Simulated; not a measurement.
# CH7NOSSi: single points with varied inputs

How do the results and run time of CH7NOSSi respond when the settings are drawn wide?

Method: the settings change from run to run; program: unnamed code, Gaussian basis.

**1. The relaxed structure**

The geometry comes from an earlier relaxation with PBE0-D4 in a triple-zeta def2 set; it is a stationary point, not always the lowest conformer.

SMILES `CO[SiH](N)S`, 12 atoms, charge 0, spin multiplicity 1.

Atoms are counted from 1 here; the program's logs count them from 0.

Bond lengths: C1–O2 1.410 Å, C1–H6 1.096 Å, C1–H7 1.095 Å, C1–H8 1.091 Å, O2–Si3 1.638 Å, Si3–N4 1.696 Å, Si3–S5 2.138 Å, Si3–H9 1.485 Å, N4–H10 1.007 Å, N4–H11 1.007 Å, S5–H12 1.343 Å. Angles: O2–C1–H6 111.6°, O2–C1–H7 111.3°, O2–C1–H8 108.2°, H6–C1–H7 108.4°, H6–C1–H8 108.5°, H7–C1–H8 108.7°, C1–O2–Si3 123.6°, O2–Si3–N4 113.3°, O2–Si3–S5 105.3°, O2–Si3–H9 109.2°, N4–Si3–S5 109.4°, N4–Si3–H9 107.8°, S5–Si3–H9 111.9°, Si3–N4–H10 120.7°, Si3–N4–H11 120.5°, H10–N4–H11 112.1°, Si3–S5–H12 93.8°.

**2. PBE-QIDH/ANO-RCC-VTZP**

Options: charge +1, multiplicity 2, atoms shaken by 0.15 Å, a grid of angular degree 47, the search for lower states set to full.

Contents of in.yaml:

```yaml
crystal:
  periodic: [false, false, false]
  atoms:
    - {symbol: C, position_ang: [-1.756778, 1.059058, -0.672694]}
    - {symbol: O, position_ang: [-0.969695, -0.199333, 0.082049]}
    - {symbol: Si, position_ang: [0.539311, -0.505435, -0.302361]}
    - {symbol: N, position_ang: [1.265572, -1.693467, 0.502682]}
    - {symbol: S, position_ang: [1.446755, 1.317905, 1.115095]}
    - {symbol: H, position_ang: [-1.617405, 1.473415, -1.585323]}
    - {symbol: H, position_ang: [-1.664077, 1.745983, 0.246809]}
    - {symbol: H, position_ang: [-2.935938, 0.748077, -0.156373]}
    - {symbol: H, position_ang: [0.864155, -0.052558, -1.639731]}
    - {symbol: H, position_ang: [1.071783, -2.683312, 0.057366]}
    - {symbol: H, position_ang: [1.135070, -2.089950, 1.675263]}
    - {symbol: H, position_ang: [2.499441, 0.741864, 0.772852]}
basis:
  gaussian: {orbitals: ANO-RCC-VTZP, final_grid: {core_spheres: 20, valence_spheres: 16, degree: 47}}
total_charge: 1
magnetization: {spin_polarized: true, initial_magnetization: 1}
hamiltonian: {xc: {name: PBE-QIDH}}
scf: {lower_state_search: full}
```

The run is started by

```bash
$ dft run in.yaml --threads 4 --pin off --events-out ev --progress --plain --max-ram 10444MiB
```

The program printed:

```text
Functional definition: PBE-QIDH
  name "PBE-QIDH"
  cite "Brémond, Sancho-García, Pérez-Jiménez & Adamo, J. Chem. Phys. 141, 031101 (2014) doi:10.1063/1.4890314"
  cite "Perdew, Burke & Ernzerhof, Phys. Rev. Lett. 77, 3865 (1996) doi:10.1103/PhysRevLett.77.3865"
  parameter a = 3^(-1/3)
  parameter c = 1/3
  exchange = (1 - a)*pbe_x + a*exact_x
  correlation = (1 - c)*pbe_c + c*(mp2_os + mp2_ss)
1506 factors; integrals over basis functions are off by at most 9.9e-4 eV
mean field evaluation 1: about -23404.4233 eV, gradient 5.3e1 eV
mean field evaluation 2: about -23404.5574 eV, gradient 5.3e1 eV
mean field evaluation 4: about -23415.2177 eV, gradient 8.8e0 eV
mean field evaluation 8: about -23415.5671 eV, gradient 6.4e-1 eV
mean field evaluation 16: about -23415.5741 eV, gradient 2.4e-2 eV
mean field evaluation 32: about -23415.5741 eV, gradient 1.1e-5 eV
mean field evaluation 64: about -23415.5741 eV, gradient 7.4e-3 eV
mean field evaluation 96: about -23415.5691 eV, gradient 2.3e-1 eV
mean field evaluation 128: about -23415.5724 eV, gradient 1.2e-1 eV
mean field -23415.57414924 eV, -860.5064783382 hartree, gradient 4.2e-6 eV, S^2 0.760182; 5 other end points of the search recorded, 0 dependent functions left out
13 core orbitals not correlated: weight in the atoms' cores, before any rotation towards them, 1.000 or more for the frozen orbitals, at most 0.000 for the correlated occupied ones
reference -23415.57416626 eV, -860.5064789640 hartree; 16, 15 occupied and 227, 228 virtual orbitals, 1506 factors
second order -28.05832011 eV of doubles, -0.00000000 eV of singles
Total energy: -23424.92693963 eV, -860.8501870458 hartree
Relativity: scalar
```

Wall time 24 s (4 threads of AMD EPYC 9R45, shared host); peak memory 1.2 GiB.

⟨S²⟩ 0.760.

**3. r2SCAN/pcseg-2**

Options: rVV10 dispersion, the search for lower states set to off.

Contents of in.yaml:

```yaml
crystal:
  periodic: [false, false, false]
  atoms:
    - {symbol: C, position_ang: [-1.774031, 0.984568, -0.428053]}
    - {symbol: O, position_ang: [-1.063734, -0.127451, 0.068102]}
    - {symbol: Si, position_ang: [0.557233, -0.309205, -0.085670]}
    - {symbol: N, position_ang: [1.120880, -1.807836, 0.473018]}
    - {symbol: S, position_ang: [1.415556, 1.254728, 1.092455]}
    - {symbol: H, position_ang: [-1.528495, 1.185403, -1.477546]}
    - {symbol: H, position_ang: [-1.560681, 1.885977, 0.155819]}
    - {symbol: H, position_ang: [-2.841027, 0.767029, -0.357202]}
    - {symbol: H, position_ang: [0.927329, -0.190033, -1.518880]}
    - {symbol: H, position_ang: [1.007847, -2.640027, -0.083244]}
    - {symbol: H, position_ang: [1.141128, -2.011409, 1.459060]}
    - {symbol: H, position_ang: [2.675097, 0.952957, 0.736142]}
basis:
  gaussian: {orbitals: pcseg-2}
hamiltonian: {xc: {name: r2SCAN}, dispersion: rvv10}
scf: {lower_state_search: off}
output: {forces: true}
```

Launched as before.

The program printed:

```text
Functional definition: r2SCAN+rVV10
  name "r2SCAN+rVV10"
  cite "Furness, Kaplan, Ning, Perdew & Sun, J. Phys. Chem. Lett. 11, 8208 (2020) doi:10.1021/acs.jpclett.0c02405"
  cite "Furness, Kaplan, Ning, Perdew & Sun, J. Phys. Chem. Lett. 11, 9248 (2020) doi:10.1021/acs.jpclett.0c03077"
  cite "Vydrov & Van Voorhis, J. Chem. Phys. 133, 244103 (2010) doi:10.1063/1.3521275"
  cite "Sabatini, Gorni & de Gironcoli, Phys. Rev. B 87, 041108(R) (2013) doi:10.1103/PhysRevB.87.041108"
  cite "Ning et al., Phys. Rev. B 106, 075422 (2022) doi:10.1103/PhysRevB.106.075422"
  parent "r2scan"
  parameter k0 = 0.174
  parameter k1 = 0.065
  parameter a1 = 4.9479
  exchange = r2scan_x(k0 = k0, k1 = k1, a1 = a1)
  correlation = r2scan_c + rvv10(11.95, 0.0093)
these checks for a lower state are left out or cut short: stability, starts, cluster_reference, orbital_swaps, neighbouring_geometries, increment
1338 factors; their error is unknown
mean field evaluation 1: about -23386.7865 eV, gradient 8.5e1 eV
mean field evaluation 2: about -23358.3657 eV, gradient 1.4e2 eV
mean field evaluation 4: about -23400.3553 eV, gradient 1.1e1 eV
mean field evaluation 8: about -23400.5817 eV, gradient 3.0e-1 eV
mean field evaluation 16: about -23400.5134 eV, gradient 3.4e-4 eV
mean field -23400.51342597 eV, -859.9530069668 hartree, gradient 4.9e-6 eV, S^2 0.000000; 0 other end points of the search recorded, 0 dependent functions left out
the calculation of the forces begins
reference -23400.51344224 eV, -859.9530075645 hartree; 29, 29 occupied and 227, 227 virtual orbitals, 1338 factors
Total energy: -23400.51344224 eV, -859.9530075645 hartree
Atom 0 at    -1.774031     0.984568    -0.428053 Å, force    -0.201047     0.266965    -0.111152 eV/Å
Atom 1 at    -1.063734    -0.127451     0.068102 Å, force     0.166248    -0.258735     0.106383 eV/Å
Atom 2 at     0.557233    -0.309205    -0.085670 Å, force     0.002547    -0.000677    -0.058296 eV/Å
Atom 3 at     1.120880    -1.807836     0.473018 Å, force    -0.016779     0.054186    -0.017359 eV/Å
Atom 4 at     1.415556     1.254728     1.092455 Å, force    -0.013251     0.038613     0.026315 eV/Å
Atom 5 at    -1.528495     1.185403    -1.477546 Å, force     0.003623    -0.007064     0.019633 eV/Å
Atom 6 at    -1.560681     1.885977     0.155819 Å, force    -0.000846    -0.020912    -0.007835 eV/Å
Atom 7 at    -2.841027     0.767029    -0.357202 Å, force     0.043112     0.011110    -0.003196 eV/Å
Atom 8 at     0.927329    -0.190033    -1.518880 Å, force    -0.014484    -0.009270     0.026511 eV/Å
Atom 9 at     1.007847    -2.640027    -0.083244 Å, force     0.007209    -0.027084     0.017817 eV/Å
Atom 10 at     1.141128    -2.011409     1.459060 Å, force     0.004998    -0.035517     0.006535 eV/Å
Atom 11 at     2.675097     0.952957     0.736142 Å, force     0.018669    -0.011615    -0.005358 eV/Å
Dipole moment:    -0.012303    -0.244084    -0.147740 e Å
Checks for a lower state left out: stability, starts, cluster_reference, orbital_swaps, neighbouring_geometries, increment
```

It took 1.7 s on 4 threads of AMD EPYC 9R45, shared host.

Largest force 0.352 eV/Å, dipole 1.37 D.

**4. r2SCAN50/def2-TZVP**

This run has density fitting with cc-pVTZ-jkfit, a grid of angular degree 23, D4 dispersion, high accuracy.

in.yaml, as its differences from that of step 3:

```diff
@@ -16,5 +16,4 @@
 basis:
-  gaussian: {orbitals: pcseg-2}
-hamiltonian: {xc: {name: r2SCAN}, dispersion: rvv10}
-scf: {lower_state_search: off}
-output: {forces: true}
+  gaussian: {orbitals: def2-TZVP, fitting: {mean_field: cc-pVTZ-jkfit}, final_grid: {core_spheres: 8, valence_spheres: 7, degree: 23}}
+hamiltonian: {xc: {name: r2SCAN50}, dispersion: d4}
+accuracy: high
```

Launched as before.

The program printed:

```text
Functional definition: r2SCAN50
  name "r2SCAN50"
  cite "Bursch, Neugebauer, Ehlert & Grimme, J. Chem. Phys. 156, 134105 (2022) doi:10.1063/5.0086040"
  cite "Furness, Kaplan, Ning, Perdew & Sun, J. Phys. Chem. Lett. 11, 8208 (2020) doi:10.1021/acs.jpclett.0c02405"
  cite "Furness, Kaplan, Ning, Perdew & Sun, J. Phys. Chem. Lett. 11, 9248 (2020) doi:10.1021/acs.jpclett.0c03077"
  parent r2scan
  parameter a = 0.5
  parameter k0 = 0.174
  parameter k1 = 0.065
  parameter a1 = 4.9479
  exchange = (1 - a)*r2scan_x(k0 = k0, k1 = k1, a1 = a1) + a*exact_x
  correlation = r2scan_c
689 factors; integrals over basis functions are off by at most 6.8e-1 eV
mean field evaluation 1: about -23394.7498 eV, gradient 5.9e1 eV
mean field evaluation 2: about -23394.7555 eV, gradient 5.9e1 eV
mean field evaluation 4: about -23401.1208 eV, gradient 2.4e0 eV
mean field evaluation 8: about -23401.1289 eV, gradient 3.3e-2 eV
mean field evaluation 16: about -23401.1289 eV, gradient 6.7e-6 eV
mean field -23401.12888544 eV, -859.9756246852 hartree, gradient 5.4e-8 eV, S^2 0.000000; 0 other end points of the search recorded, 0 dependent functions left out
reference -23401.12888603 eV, -859.9756247067 hartree; 29, 29 occupied and 180, 180 virtual orbitals, 689 factors
Total energy: -23401.22049136 eV, -859.9789911405 hartree
```

It took 0.85 s on 4 threads of AMD EPYC 9R45, shared host.

**5. LC-wPBE/def2-SVP**

Options: atoms shaken by 0.08 Å, finite nuclei, relativity set to scalar, high accuracy.

Contents of in.yaml:

```yaml
crystal:
  periodic: [false, false, false]
  atoms:
    - {symbol: C, position_ang: [-1.890536, 0.889695, -0.534293]}
    - {symbol: O, position_ang: [-1.021913, -0.157616, 0.157717]}
    - {symbol: Si, position_ang: [0.473609, -0.334992, -0.179854]}
    - {symbol: N, position_ang: [1.050654, -1.813410, 0.392842]}
    - {symbol: S, position_ang: [1.364561, 1.226634, 1.168641]}
    - {symbol: H, position_ang: [-1.488462, 1.266059, -1.537077]}
    - {symbol: H, position_ang: [-1.634297, 1.895123, 0.035844]}
    - {symbol: H, position_ang: [-2.851327, 0.728629, -0.381208]}
    - {symbol: H, position_ang: [0.855420, -0.237970, -1.510125]}
    - {symbol: H, position_ang: [0.999789, -2.865698, -0.118359]}
    - {symbol: H, position_ang: [1.042984, -2.044752, 1.416583]}
    - {symbol: H, position_ang: [2.693750, 0.910545, 0.766552]}
basis:
  gaussian: {orbitals: def2-SVP, nuclear_model: gaussian}
hamiltonian: {xc: {name: LC-wPBE}, pseudopotentials: {relativity: scalar}}
accuracy: high
output: {forces: true}
```

The command is unchanged.

The program printed:

```text
Functional definition: LC-wPBE
  name "LC-wPBE"
  cite "Vydrov & Scuseria, J. Chem. Phys. 125, 234109 (2006) doi:10.1063/1.2409292"
  cite "Heyd & Scuseria, J. Chem. Phys. 120, 7274 (2004) doi:10.1063/1.1668634"
  cite "Ernzerhof & Perdew, J. Chem. Phys. 109, 3313 (1998) doi:10.1063/1.476928"
  cite "Perdew, Burke & Ernzerhof, Phys. Rev. Lett. 77, 3865 (1996) doi:10.1103/PhysRevLett.77.3865"
  parent pbe
  parameter omega = 0.4/bohr
  exchange = pbe_x_sr(omega) + exact_x_lr(omega)
  correlation = pbe_c
2599 factors; integrals over basis functions are off by at most 3.1e-8 eV
652 factors; integrals over basis functions are off by at most 2.4e-9 eV
mean field evaluation 1: about -23422.0114 eV, gradient 5.2e1 eV
mean field evaluation 2: about -23422.8088 eV, gradient 5.0e1 eV
mean field evaluation 4: about -23427.3809 eV, gradient 2.3e0 eV
mean field evaluation 8: about -23427.3957 eV, gradient 1.3e-1 eV
mean field evaluation 16: about -23427.3958 eV, gradient 4.8e-5 eV
mean field -23427.39578848 eV, -860.9409155674 hartree, gradient 4.6e-8 eV, S^2 0.000000; 0 other end points of the search recorded, 0 dependent functions left out
the calculation of the forces begins
reference -23427.39578848 eV, -860.9409155674 hartree; 29, 29 occupied and 84, 84 virtual orbitals, 2599 factors
Total energy: -23427.39578848 eV, -860.9409155674 hartree
Relativity: scalar
Atom 0 at    -1.890536     0.889695    -0.534293 Å, force     8.656485     3.119679     1.665446 eV/Å
Atom 1 at    -1.021913    -0.157616     0.157717 Å, force    -6.841062     2.490553    -1.621989 eV/Å
Atom 2 at     0.473609    -0.334992    -0.179854 Å, force     4.135087     0.117252     2.621047 eV/Å
Atom 3 at     1.050654    -1.813410     0.392842 Å, force     0.415976    -5.564835     0.028485 eV/Å
Atom 4 at     1.364561     1.226634     1.168641 Å, force     1.465475    -1.309692    -1.572773 eV/Å
Atom 5 at    -1.488462     1.266059    -1.537077 Å, force    -0.898846    -1.560662     0.644140 eV/Å
Atom 6 at    -1.634297     1.895123     0.035844 Å, force    -0.748481    -1.860242    -0.586247 eV/Å
Atom 7 at    -2.851327     0.728629    -0.381208 Å, force    -5.079310    -1.442180     0.229779 eV/Å
Atom 8 at     0.855420    -0.237970    -1.510125 Å, force     0.418671     0.410585    -2.219060 eV/Å
Atom 9 at     0.999789    -2.865698    -0.118359 Å, force     0.096890     4.390639     1.538337 eV/Å
Atom 10 at     1.042984    -2.044752     1.416583 Å, force     0.011606     0.701683    -1.321461 eV/Å
Atom 11 at     2.693750     0.910545     0.766552 Å, force    -1.632491     0.507221     0.594298 eV/Å
Dipole moment:    -0.231983    -0.287496    -0.406453 e Å
```

Run time: 1.9 s. Hardware: 4 threads of AMD EPYC 9R45, shared host.

Largest force 9.351 eV/Å, dipole 2.64 D.

(Part 1 of 2 ends here.)
